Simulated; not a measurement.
# MnS (F-43m): the volume at zero pressure, part 2 of 2

Where does the pressure of MnS (F-43m) vanish?

DFT PBE+U (U_eff = 3.9 eV on Mn 3d), scalar-relativistic, plane waves, PAW. The steps go on from the part before.

### Step 4. Volume adjusted, run 3

Input file input.yaml:

```yaml
crystal:
  lattice:
    - [0.0, 2.8330135933, 2.8330135933]
    - [2.8330135933, 0.0, 2.8330135933]
    - [2.8330135933, 2.8330135933, 0.0]
  atoms:
    - { symbol: Mn, position: [0.0, 0.0, 0.0], spin: 4.79 }
    - { symbol: S, position: [0.25, 0.25, 0.25] }
basis:
  ecutwfc: 300
  ecutrho_ratio: 4
kpoints:
  mp_grid: { grid: [6, 6, 6] }
hamiltonian:
  xc: pbe
  hubbard:
    sites:
      - { species: Mn, l: d, u_eff: 3.9, starting_ns: start.occupation_matrices }
    ns_hold: { iters: 6 }
scf:
  occupations: { method: gaussian, width: 0.05 }
  lower_state_search: "off"
output:
  forces: true
  stress: true
  eigenvalues: true
  populations: true
  hubbard: { sites: [{ species: Mn, l: d }] }
magnetization:
  spin_polarized: true
```

start.occupation_matrices holds the open shells' occupation matrices from the neighbouring geometry.

Command:

```sh
$ dft run input.yaml --threads 1 --pin off --max-ram 2560MiB --backend cpu --events-out ev --progress --plain --runs-dir out
```

What it wrote:

```text
Warning: basis.ecutwfc = 300 eV is below the records' recommended 420 eV, and the density's cutoff is lower with it unless basis.ecutrho_ratio is high enough to keep the records' density cutoff: compare with a run at a higher cutoff
Warning: basis.ecutrho_ratio = 4 (ecutrho = 1200 eV) is below the records' recommended 1680 eV
Warning: RAYON_NUM_THREADS=1 ignored (pool sized by the plan → 1); use --threads N
Mn: projections on atomic orbitals take those of the free atom [Ne] 3s2 3p6 3d5 4s2, of charge +0.00 (hamiltonian.pseudopotentials.projection_atoms); the dataset's partial waves leave at most 9.0e-7 of an orbital's norm unspanned inside its sphere
S: projections on atomic orbitals take those of the free atom [Ne] 3s2 3p4, of charge +0.00 (hamiltonian.pseudopotentials.projection_atoms); the dataset's partial waves leave at most 1.6e-7 of an orbital's norm unspanned inside its sphere
hamiltonian.hubbard.sites[].starting_ns: atoms 0 take their starting occupation matrices from start.occupation_matrices, whose run converged (SHA-256 )
Engine: dft, aarch64-unknown-linux-gnu
Pseudopotentials: kind: paw
Pseudopotential: Mn, paw, valence charge 15, recommended cutoff 420 eV (normal), Mn.paw
Pseudopotential: S, paw, valence charge 6, recommended cutoff 420 eV (normal), S.paw
Functional definition: PBE
  parameter kappa = 0.804
  parameter beta = 0.06672455060314922
  exchange = pbe_x(kappa = kappa, mu = beta*pi^2/3)
  correlation = pbe_c(beta = beta)
Crystal: 2 atoms, lattice volume = 45.475 Å³
Basis set: ecut = 300 eV, 537 PW (Γ), exchange–correlation on 48×48×48 points (8 copies of the dense FFT grid, shifted against one another)
Bands: 17, of which v1, the nominal top of the filled ones, is band 11 counted from 1 (10 counted from 0)
Symmetry: 24 space group operations
Space group: F-43m (ITA 216), of the structure as read, at distance tolerance 3.6e-5 Å
Magnetic group: BNS 216.74 (UNI 1576), of the structure as read, at distance tolerance 3.6e-5 Å
k-points: 16 of 216 (time reversal used)
Non-local potential: Mn, projectors of the file, l = 0: 3, l = 1: 2, l = 2: 3, l = 3: 1
Non-local potential: S, projectors of the file, l = 0: 2, l = 1: 2, l = 2: 2
PAW form: soft (Blöchl's): semilocal exchange-correlation on the pseudo side does not see the compensation charge
PAW one-centre angular grid: Mn, 590 points (default); XC on 64 Gauss nodes
PAW one-centre angular grid: S, 110 points (default); XC on 64 Gauss nodes
Initial density: superposition of atomic densities (chi_scale 0.1, normalization cell, long waves kept (reshape's long-wave potential 0.00 eV rms))
Starting moments: Σ|m| = 4.79 μB on 1 of 2 sites
Initial wavefunctions: pseudopotential atomic-orbital guess
Functional: x = pbe(κ = 0.804, μ = 0.2195149727645171), c = pbe(β = 0.06672455060314922)
SCF iter   1: F=—  HF=-4801.156157 eV  |F-HF|=—  |Δ(HF+E_count)|=         —  Δρ=4.04e-2 (↑4.04e-2 ↓3.60e-2)  dr2=2.10e0  dr2_m=6.03e-2  M=5.000 μB ∫|m|=5.000 μB  β_m=1.00  ethr=3.10e-3  ⟨swp⟩=5.0  Hψ=2526  notcnv=0
preconditioner: auto → none  [insulator: Δε(μ)=1.047 eV  Ē_g=10.489 eV  σ=0.050 eV  W_gap=1.00  n_scr=14 (ndim 8)  ℏωp=19.9 eV  f_vac=0.000  D(μ)=0.00/eV (n_scr^D=0)  ε∞_Penn≈4.6]
SCF iter   2: F=—  HF=-4800.989190 eV  |F-HF|=—  |Δ(HF+E_count)|=   1.67e-1  Δρ=1.07e-2 (↑1.02e-2 ↓1.07e-2)  dr2=1.90e-1  dr2_m=7.65e-3  M=5.000 μB ∫|m|=5.000 μB  β_m=1.00  ethr=3.10e-3  ⟨swp⟩=2.5  Hψ=1266  notcnv=0  defer=47
SCF iter   3: F=—  HF=-4801.022851 eV  |F-HF|=—  |Δ(HF+E_count)|=   3.37e-2  Δρ=5.79e-3 (↑5.79e-3 ↓5.44e-3)  dr2=4.63e-2  dr2_m=8.72e-4  M=5.000 μB ∫|m|=5.000 μB  β_m=1.00  ethr=9.04e-4  ⟨swp⟩=2.4  Hψ=844  notcnv=0  defer=47
SCF iter   4: F=—  HF=-4801.046816 eV  |F-HF|=—  |Δ(HF+E_count)|=   2.40e-2  Δρ=2.52e-3 (↑2.52e-3 ↓2.06e-3)  dr2=5.44e-3  dr2_m=1.45e-4  M=5.000 μB ∫|m|=5.000 μB  β_m=0.30  ethr=2.21e-4  ⟨swp⟩=2.1  Hψ=766  notcnv=0  defer=47
Mixer restart at iter 4: flushing history
spin-set hold released at iteration 4 (site moments contracting): the magnetisation degrees of freedom join the quasi-Newton model from the next iteration; the mixer history was flushed
SCF iter   5: F=—  HF=-4801.057222 eV  |F-HF|=—  |Δ(HF+E_count)|=   1.04e-2  Δρ=1.69e-3 (↑1.69e-3 ↓1.38e-3)  dr2=2.29e-3  dr2_m=1.04e-4  M=5.000 μB ∫|m|=5.000 μB  β_m=0.65  ethr=2.59e-5  ⟨swp⟩=2.0  Hψ=684  notcnv=0  defer=47
SCF iter   6: F=—  HF=-4801.068382 eV  |F-HF|=—  |Δ(HF+E_count)|=   1.12e-2  Δρ=5.11e-4 (↑4.50e-4 ↓5.11e-4)  dr2=5.49e-4  dr2_m=6.29e-6  M=5.000 μB ∫|m|=5.000 μB  β_m=0.54  ethr=1.09e-5  ⟨swp⟩=2.0  Hψ=930  notcnv=0  defer=47
SCF iter   7: F=—  HF=-4801.068221 eV  |F-HF|=—  |Δ(HF+E_count)|=   1.61e-4  Δρ=3.05e-4 (↑3.05e-4 ↓1.17e-4)  dr2=3.05e-5  dr2_m=1.49e-5  M=5.000 μB ∫|m|=5.000 μB  β_m=0.54  ethr=2.61e-6  ⟨swp⟩=2.0  Hψ=684  notcnv=0  defer=47
Mixer restart at iter 7: flushing history
SCF iter   8: F=—  HF=-4801.068251 eV  |F-HF|=—  |Δ(HF+E_count)|=         —  Δρ=1.18e-4 (↑1.18e-4 ↓8.20e-5)  dr2=3.50e-6  dr2_m=3.58e-6  M=5.000 μB ∫|m|=5.000 μB  β_m=0.54  ethr=1.45e-7  ⟨swp⟩=2.0  Hψ=736  notcnv=0  defer=47
SCF iter   9: F=—  HF=-4801.068279 eV  |F-HF|=—  |Δ(HF+E_count)|=   2.83e-5  Δρ=4.24e-5 (↑3.54e-5 ↓4.24e-5)  dr2=2.43e-7  dr2_m=5.16e-7  M=5.000 μB ∫|m|=5.000 μB  β_m=0.72  ethr=1.67e-8  ⟨swp⟩=2.1  Hψ=762  notcnv=0  defer=47
SCF iter  10: F=—  HF=-4801.068289 eV  |F-HF|=—  |Δ(HF+E_count)|=   1.02e-5  Δρ=6.36e-5 (↑6.36e-5 ↓4.74e-5)  dr2=4.86e-6  dr2_m=1.73e-7  M=5.000 μB ∫|m|=5.000 μB  β_m=0.56  ethr=4.76e-10  ⟨swp⟩=7.2  Hψ=2603  notcnv=0
SCF iter  11: F=-4801.068288 eV  HF=-4801.068288 eV  |F-HF|=2.56e-8  |Δ(HF+E_count)|=   1.30e-6  Δρ=1.31e-5 (↑1.31e-5 ↓9.75e-6)  dr2=5.88e-9  dr2_m=5.29e-8  M=5.000 μB ∫|m|=5.000 μB  ethr=4.76e-10  ⟨swp⟩=3.0  Hψ=2154  notcnv=0
SCF 1 converged in 11 iterations: F = -4801.068288 eV  dr2 = 5.88e-9
SCF converged after 11 iterations
Magnetization: 5.0000 μB (13.0000 up, 8.0000 down)
Absolute magnetization: 5.0000 μB (∫|ρ↑−ρ↓|, with the PAW one-centre terms)
Spin contamination: 0.0134 ħ² per cell (⟨S²⟩ above its minimum at these occupations)
Per-site moments (μB) at R_I (Å): [(4.385007132711649, 1.0120529681890797), (0.04679903204850643, 1.0120529681890797)]
Free energy (F): -4801.068288 eV
Harris-Foulkes:  -4801.068288 eV  (|F-HF|=2.56e-8)
Internal energy: -4801.068288 eV  (E = F + TS)
E sigma→0 (E₀):  -4801.068288 eV
Fermi energy:    7.305981 eV
--- Per-component energies (eV) ---
  E_band       = -377.244626
  E_kinetic    = 404.334036
  E_local      = -2827.146342  (includes V_loc(G=0)·N_el)
  E_nonlocal   = 282.912669
  E_hartree    = 1158.699394
  E_xc         = -207.721726
  E_vxc        = -228.727969  (∫ρ·V_xc dr)
  E_hubbard    = 0.516672  (on-site DFT+U / exact-exchange correction)
  E_vhub       = -9.163967  (the Hubbard potential's part of the band-sum identity)
  E_paw        = -1908.657017  (= ΣΔE_a)
  E_vpaw       = -316.848171  (= ΣTr[D̂ρ^β])
  E_aug_tail   = -0.000010  (compensation charges beyond the density's cutoff)
  E_ewald      = -1704.005964
  E_smearing   = -0.000000  (= −TS)
  E_closure    = -0.000000  (closes the sum)
  Σ components = -4801.068288   (vs F -4801.068288, Δ=0.00e0)
--- Specified on-site occupations, and those of the state reported ---
  electrons in the specified blocks: 5.2398 specified, 5.2294 found
  site 0 (l=d) ↓: largest change of an orbital's occupation 0.0035; electrons 0.2685 specified, 0.2551 found; spectral distance 0.0064
  site 0 (l=d) ↑: largest change of an orbital's occupation 0.0007; electrons 4.9714 specified, 4.9743 found; spectral distance 0.0014
--- Forces (eV/Å), atoms counted from 1 ---
  atom   1  Mn     0.00000000    -0.00000000    -0.00000000
  atom   2  S     -0.00000000     0.00000000     0.00000000
  max |Σ_I F_I| component: 4.63e-17 eV/Å
--- Stress (GPa, compression-positive) ---
        2.731435      -0.000000      -0.000000
        0.000000       2.731435       0.000000
       -0.000000       0.000000       2.731435
  P = ⅓ Tr σ = 2.7314 GPa (27.314 kbar)
--- Band table (eV; the first three rows and the last of 32) ---
  k-point 0 ↑: bands = ["-75.4136", "-44.1345", "-44.1345", "-44.1345", "-6.4772", "0.7002", "0.7002", "0.7002", "1.6144", "1.6144", "6.6779", "6.6779", "6.6779", "7.9318", "12.8315", "12.8315", "12.8315"]
  k-point 1 ↑: bands = ["-75.4136", "-44.1355", "-44.1340", "-44.1340", "-6.3434", "0.6955", "0.7656", "0.7656", "1.6105", "1.6105", "5.2745", "6.4305", "6.4305", "9.0421", "12.6287", "13.1737", "13.1737"]
  k-point 2 ↑: bands = ["-75.4136", "-44.1340", "-44.1340", "-44.1332", "-6.0610", "0.8670", "0.8670", "0.9175", "1.6541", "1.6541", "3.3789", "5.9624", "5.9624", "9.8103", "13.1589", "13.3550", "13.3550"]
  k-point 15 ↓: bands = ["-70.4706", "-39.2869", "-39.2864", "-39.2857", "-5.4085", "2.6271", "3.4654", "3.8333", "8.4239", "9.2227", "9.8739", "9.9293", "10.3597", "12.5930", "13.6449", "15.5491", "15.5749"]
Occupation matrices written to <dir>
--- Löwdin populations: 2 sites ---
  site symbol       q [e]    m [muB]
     0     Mn     13.8298     4.7716
     1      S      7.0227     0.1534
  spilling = 0.007027 (of n_electrons = 21.000000)
--- Occupation matrices: 1 shell (run DFT+U table (all-electron-ortho-atomic); ε = 3.81e-3) ---
  Mn0 d_3D: site group Td (-43m)
  Mn0 d_3D up     Tr n = 4.9743  λ = 0.994 0.994 0.994 0.997 0.997  [5× z2 0.20 (T2 0.60) T2(0.60)]
  Mn0 d_3D dn     Tr n = 0.2551  λ = 0.023 0.023 0.070 0.070 0.070  [2× z2 0.50 (E 1.00) E(1.00) | 3× xz 0.33 (T2 1.00) T2(1.00)]
  specified occupation → Mn0 d_3D up: matrix, ‖Δ‖_F = 0.0014, Tr Δ = -0.0029, displaced = 0.0015, d_λ = 0.0014; orbital distance = 0.0000
  specified occupation → Mn0 d_3D dn: matrix, ‖Δ‖_F = 0.0064, Tr Δ = +0.0134, displaced = 0.0067, d_λ = 0.0064; orbital distance = 0.0000
  Tr n, λ and their labels are of the run-group-symmetrised matrices; stabiliser: 24 of 48 elements of G0×{1,Θ} (closed), max defect 2.3e-15 at τ = 8.1e-4
```

Wall time 2.9 s (1 thread of Arm Neoverse V2, shared host); peak memory 0.29 GiB.

This gives: volume 22.738 Å³/atom, pressure 2.73 GPa, gap on the mesh 1.25 eV, moments in the atoms' spheres Mn 4.39 μB.

### Step 5. Volume adjusted, run 4

input.yaml, as its differences from that of step 4:

```diff
@@ -2,7 +2,7 @@
   lattice:
-    - [0.0, 2.8330135933, 2.8330135933]
-    - [2.8330135933, 0.0, 2.8330135933]
-    - [2.8330135933, 2.8330135933, 0.0]
+    - [0.0, 2.8743393506, 2.8743393506]
+    - [2.8743393506, 0.0, 2.8743393506]
+    - [2.8743393506, 2.8743393506, 0.0]
   atoms:
-    - { symbol: Mn, position: [0.0, 0.0, 0.0], spin: 4.79 }
+    - { symbol: Mn, position: [0.0, 0.0, 0.0], spin: 4.82 }
     - { symbol: S, position: [0.25, 0.25, 0.25] }
```

start.occupation_matrices holds the open shells' occupation matrices from the neighbouring geometry.

Command:

```sh
$ dft run input.yaml --threads 1 --pin off --max-ram 2560MiB --backend cpu --events-out ev --progress --plain --runs-dir out
```

What it wrote:

```text
Warning: basis.ecutwfc = 300 eV is below the records' recommended 420 eV, and the density's cutoff is lower with it unless basis.ecutrho_ratio is high enough to keep the records' density cutoff: compare with a run at a higher cutoff
Warning: basis.ecutrho_ratio = 4 (ecutrho = 1200 eV) is below the records' recommended 1680 eV
Warning: RAYON_NUM_THREADS=1 ignored (pool sized by the plan → 1); use --threads N
Mn: projections on atomic orbitals take those of the free atom [Ne] 3s2 3p6 3d5 4s2, of charge +0.00 (hamiltonian.pseudopotentials.projection_atoms); the dataset's partial waves leave at most 9.0e-7 of an orbital's norm unspanned inside its sphere
S: projections on atomic orbitals take those of the free atom [Ne] 3s2 3p4, of charge +0.00 (hamiltonian.pseudopotentials.projection_atoms); the dataset's partial waves leave at most 1.6e-7 of an orbital's norm unspanned inside its sphere
hamiltonian.hubbard.sites[].starting_ns: atoms 0 take their starting occupation matrices from start.occupation_matrices, whose run converged (SHA-256 )
[... 9 set-up lines as earlier in the session ...]
Crystal: 2 atoms, lattice volume = 47.495 Å³
Basis set: ecut = 300 eV, 537 PW (Γ), exchange–correlation on 48×48×48 points (8 copies of the dense FFT grid, shifted against one another)
Bands: 17, of which v1, the nominal top of the filled ones, is band 11 counted from 1 (10 counted from 0)
[... 2 set-up lines as earlier in the session ...]
Magnetic group: BNS 216.74 (UNI 1576), of the structure as read, at distance tolerance 3.6e-5 Å
k-points: 16 of 216 (time reversal used)
[... 6 set-up lines as earlier in the session ...]
Starting moments: Σ|m| = 4.82 μB on 1 of 2 sites
[... 2 set-up lines as earlier in the session ...]
SCF iter   1: F=—  HF=-4801.158608 eV  |F-HF|=—  |Δ(HF+E_count)|=         —  Δρ=3.88e-2 (↑3.88e-2 ↓3.56e-2)  dr2=2.07e0  dr2_m=5.73e-2  M=5.000 μB ∫|m|=5.000 μB  β_m=1.00  ethr=3.10e-3  ⟨swp⟩=4.9  Hψ=2519  notcnv=0
preconditioner: auto → none  [insulator: Δε(μ)=1.195 eV  Ē_g=10.329 eV  σ=0.050 eV  W_gap=1.00  n_scr=14 (ndim 8)  ℏωp=19.4 eV  f_vac=0.001  D(μ)=0.00/eV (n_scr^D=0)  ε∞_Penn≈4.5]
SCF iter   2: F=—  HF=-4801.010091 eV  |F-HF|=—  |Δ(HF+E_count)|=   1.49e-1  Δρ=1.04e-2 (↑9.96e-3 ↓1.04e-2)  dr2=1.89e-1  dr2_m=7.61e-3  M=5.000 μB ∫|m|=5.000 μB  β_m=1.00  ethr=3.10e-3  ⟨swp⟩=2.5  Hψ=1266  notcnv=0  defer=46
SCF iter   3: F=—  HF=-4801.043169 eV  |F-HF|=—  |Δ(HF+E_count)|=   3.31e-2  Δρ=5.64e-3 (↑5.64e-3 ↓5.35e-3)  dr2=4.57e-2  dr2_m=8.83e-4  M=5.000 μB ∫|m|=5.000 μB  β_m=1.00  ethr=9.00e-4  ⟨swp⟩=2.4  Hψ=845  notcnv=0  defer=46
SCF iter   4: F=—  HF=-4801.067676 eV  |F-HF|=—  |Δ(HF+E_count)|=   2.45e-2  Δρ=2.50e-3 (↑2.50e-3 ↓2.05e-3)  dr2=5.65e-3  dr2_m=1.54e-4  M=5.000 μB ∫|m|=5.000 μB  β_m=0.30  ethr=2.18e-4  ⟨swp⟩=2.2  Hψ=790  notcnv=0  defer=46
Mixer restart at iter 4: flushing history
spin-set hold released at iteration 4 (site moments contracting): the magnetisation degrees of freedom join the quasi-Newton model from the next iteration; the mixer history was flushed
SCF iter   5: F=—  HF=-4801.077784 eV  |F-HF|=—  |Δ(HF+E_count)|=   1.01e-2  Δρ=1.68e-3 (↑1.68e-3 ↓1.38e-3)  dr2=2.42e-3  dr2_m=1.08e-4  M=5.000 μB ∫|m|=5.000 μB  β_m=0.65  ethr=2.69e-5  ⟨swp⟩=2.0  Hψ=687  notcnv=0  defer=46
SCF iter   6: F=—  HF=-4801.088674 eV  |F-HF|=—  |Δ(HF+E_count)|=   1.09e-2  Δρ=4.71e-4 (↑4.08e-4 ↓4.71e-4)  dr2=4.94e-4  dr2_m=1.03e-5  M=5.000 μB ∫|m|=5.000 μB  β_m=0.55  ethr=1.15e-5  ⟨swp⟩=2.0  Hψ=932  notcnv=0  defer=46
SCF iter   7: F=—  HF=-4801.088540 eV  |F-HF|=—  |Δ(HF+E_count)|=   1.35e-4  Δρ=2.92e-4 (↑2.92e-4 ↓1.16e-4)  dr2=2.84e-5  dr2_m=1.48e-5  M=5.000 μB ∫|m|=5.000 μB  β_m=0.55  ethr=2.35e-6  ⟨swp⟩=2.1  Hψ=682  notcnv=0  defer=46
Mixer restart at iter 7: flushing history
SCF iter   8: F=—  HF=-4801.088573 eV  |F-HF|=—  |Δ(HF+E_count)|=         —  Δρ=1.24e-4 (↑1.24e-4 ↓8.43e-5)  dr2=4.21e-6  dr2_m=4.04e-6  M=5.000 μB ∫|m|=5.000 μB  β_m=0.55  ethr=1.35e-7  ⟨swp⟩=1.9  Hψ=688  notcnv=0  defer=46
SCF iter   9: F=—  HF=-4801.088614 eV  |F-HF|=—  |Δ(HF+E_count)|=   4.04e-5  Δρ=4.29e-5 (↑3.67e-5 ↓4.29e-5)  dr2=2.85e-7  dr2_m=5.60e-7  M=5.000 μB ∫|m|=5.000 μB  β_m=0.73  ethr=2.00e-8  ⟨swp⟩=2.1  Hψ=761  notcnv=0  defer=46
SCF iter  10: F=—  HF=-4801.088628 eV  |F-HF|=—  |Δ(HF+E_count)|=   1.41e-5  Δρ=6.88e-5 (↑6.88e-5 ↓5.28e-5)  dr2=6.31e-6  dr2_m=1.96e-7  M=5.000 μB ∫|m|=5.000 μB  β_m=0.56  ethr=4.76e-10  ⟨swp⟩=7.2  Hψ=2588  notcnv=0
SCF iter  11: F=-4801.088626 eV  HF=-4801.088626 eV  |F-HF|=2.97e-8  |Δ(HF+E_count)|=   1.73e-6  Δρ=1.50e-5 (↑1.50e-5 ↓1.07e-5)  dr2=9.25e-9  dr2_m=6.96e-8  M=5.000 μB ∫|m|=5.000 μB  ethr=4.76e-10  ⟨swp⟩=3.1  Hψ=2184  notcnv=0
SCF 1 converged in 11 iterations: F = -4801.088626 eV  dr2 = 9.25e-9
SCF converged after 11 iterations
Magnetization: 5.0000 μB (13.0000 up, 8.0000 down)
Absolute magnetization: 5.0000 μB (∫|ρ↑−ρ↓|, with the PAW one-centre terms)
Spin contamination: 0.0139 ħ² per cell (⟨S²⟩ above its minimum at these occupations)
Per-site moments (μB) at R_I (Å): [(4.424664211080994, 1.0268159948957074), (0.037255736843291316, 1.0268159948957074)]
Free energy (F): -4801.088626 eV
Harris-Foulkes:  -4801.088626 eV  (|F-HF|=2.97e-8)
Internal energy: -4801.088626 eV  (E = F + TS)
E sigma→0 (E₀):  -4801.088626 eV
Fermi energy:    6.689390 eV
--- Per-component energies (eV) ---
  E_band       = -386.935369
  E_kinetic    = 403.130848
  E_local      = -2865.685304  (includes V_loc(G=0)·N_el)
  E_nonlocal   = 282.970496
  E_hartree    = 1173.473535
  E_xc         = -207.178177
  E_vxc        = -227.992461  (∫ρ·V_xc dr)
  E_hubbard    = 0.483714  (on-site DFT+U / exact-exchange correction)
  E_vhub       = -9.205918  (the Hubbard potential's part of the band-sum identity)
  E_paw        = -1908.777073  (= ΣΔE_a)
  E_vpaw       = -317.095588  (= ΣTr[D̂ρ^β])
  E_aug_tail   = -0.000014  (compensation charges beyond the density's cutoff)
  E_ewald      = -1679.506652
  E_smearing   = -0.000000  (= −TS)
  E_closure    = 0.000000  (closes the sum)
  Σ components = -4801.088626   (vs F -4801.088626, Δ=0.00e0)
--- Specified on-site occupations, and those of the state reported ---
  electrons in the specified blocks: 5.2294 specified, 5.2171 found
  site 0 (l=d) ↓: largest change of an orbital's occupation 0.0041; electrons 0.2551 specified, 0.2396 found; spectral distance 0.0074
  site 0 (l=d) ↑: largest change of an orbital's occupation 0.0008; electrons 4.9743 specified, 4.9775 found; spectral distance 0.0015
--- Forces (eV/Å), atoms counted from 1 ---
  atom   1  Mn     0.00000000    -0.00000000     0.00000000
  atom   2  S     -0.00000000     0.00000000    -0.00000000
  max |Σ_I F_I| component: 6.48e-17 eV/Å
--- Stress (GPa, compression-positive) ---
       -0.028677      -0.000000       0.000000
       -0.000000      -0.028677       0.000000
       -0.000000       0.000000      -0.028677
  P = ⅓ Tr σ = -0.0287 GPa (-0.287 kbar)
--- Band table (eV; the first three rows and the last of 32) ---
  k-point 0 ↑: bands = ["-75.9490", "-44.6652", "-44.6652", "-44.6652", "-6.7533", "0.2967", "0.2967", "0.2967", "1.1189", "1.1189", "6.0871", "6.0871", "6.0871", "7.2894", "12.2774", "12.2774", "12.2774"]
  k-point 1 ↑: bands = ["-75.9490", "-44.6676", "-44.6659", "-44.6659", "-6.6323", "0.3022", "0.3537", "0.3537", "1.1083", "1.1083", "4.7202", "5.8557", "5.8557", "8.3924", "12.0459", "12.5996", "12.5996"]
  k-point 2 ↑: bands = ["-75.9490", "-44.6674", "-44.6673", "-44.6673", "-6.3759", "0.4427", "0.4427", "0.5375", "1.1416", "1.1416", "2.8903", "5.4203", "5.4203", "9.1689", "12.5113", "12.7802", "12.7802"]
  k-point 15 ↓: bands = ["-70.9849", "-39.7981", "-39.7975", "-39.7973", "-5.7903", "2.2952", "3.1065", "3.4542", "8.0375", "8.7754", "9.3799", "9.4300", "9.8239", "11.9724", "12.9619", "14.8711", "14.8731"]
Occupation matrices written to <dir>
--- Löwdin populations: 2 sites ---
  site symbol       q [e]    m [muB]
     0     Mn     13.8214     4.7948
     1      S      7.0326     0.1343
  spilling = 0.006954 (of n_electrons = 21.000000)
--- Occupation matrices: 1 shell (run DFT+U table (all-electron-ortho-atomic); ε = 4.21e-3) ---
  Mn0 d_3D: site group Td (-43m)
  Mn0 d_3D up     Tr n = 4.9775  λ = 0.994 0.994 0.994 0.997 0.997  [5× z2 0.20 (T2 0.60) T2(0.60)]
  Mn0 d_3D dn     Tr n = 0.2396  λ = 0.021 0.021 0.066 0.066 0.066  [2× z2 0.50 (E 1.00) E(1.00) | 3× xz 0.33 (T2 1.00) T2(1.00)]
  specified occupation → Mn0 d_3D up: matrix, ‖Δ‖_F = 0.0015, Tr Δ = -0.0032, displaced = 0.0016, d_λ = 0.0015; orbital distance = 0.0000
  specified occupation → Mn0 d_3D dn: matrix, ‖Δ‖_F = 0.0074, Tr Δ = +0.0155, displaced = 0.0078, d_λ = 0.0074; orbital distance = 0.0000
  Tr n, λ and their labels are of the run-group-symmetrised matrices; stabiliser: 24 of 48 elements of G0×{1,Θ} (closed), max defect 2.3e-15 at τ = 8.9e-4
```

It took 3 s on 1 thread of Arm Neoverse V2, shared host; peak memory 0.29 GiB.

Read off: volume 23.747 Å³/atom, pressure -0.03 GPa, gap on the mesh 1.20 eV, moments in the atoms' spheres Mn 4.42 μB.

### Step 6. The runs together

```csv
run,functional,volume (Å³/atom),pressure (GPa),energy from the first of its functional (meV/atom),k mesh
1,PBE,21.952,5.47,0.0,4×4×4
2,PBE,21.952,5.37,-6.9,6×6×6
3,PBE,22.738,2.73,-25.6,6×6×6
4,PBE,23.747,-0.03,-35.8,6×6×6
```

### Step 7. What came out

What follows sums up all 2 parts. Changes of volume or cell count from the first structure of part 1.

```
              quantity                                                                      value
                volume                                                             23.747 Å³/atom
              pressure                                                                  -0.03 GPa
     conventional cell  a = 5.749 Å, b = 5.749 Å, c = 5.749 Å, α = 90.00°, β = 90.00°, γ = 90.00°
       gap on the mesh                                                                    1.20 eV
moments in the spheres                                                                 Mn 4.42 μB
```

The volume went from 21.95 to 23.75 Å³/atom (+8.2 %), where 0.03 GPa is left. Only the order of the starting moments is followed; others weren't tried in this session. Open d and f shells can converge to several self-consistent states; these numbers belong to the ones reached here.

These runs use a low cutoff (300 eV) and a coarse mesh on purpose, to show what cheap settings give: their numbers aren't properties of the material.
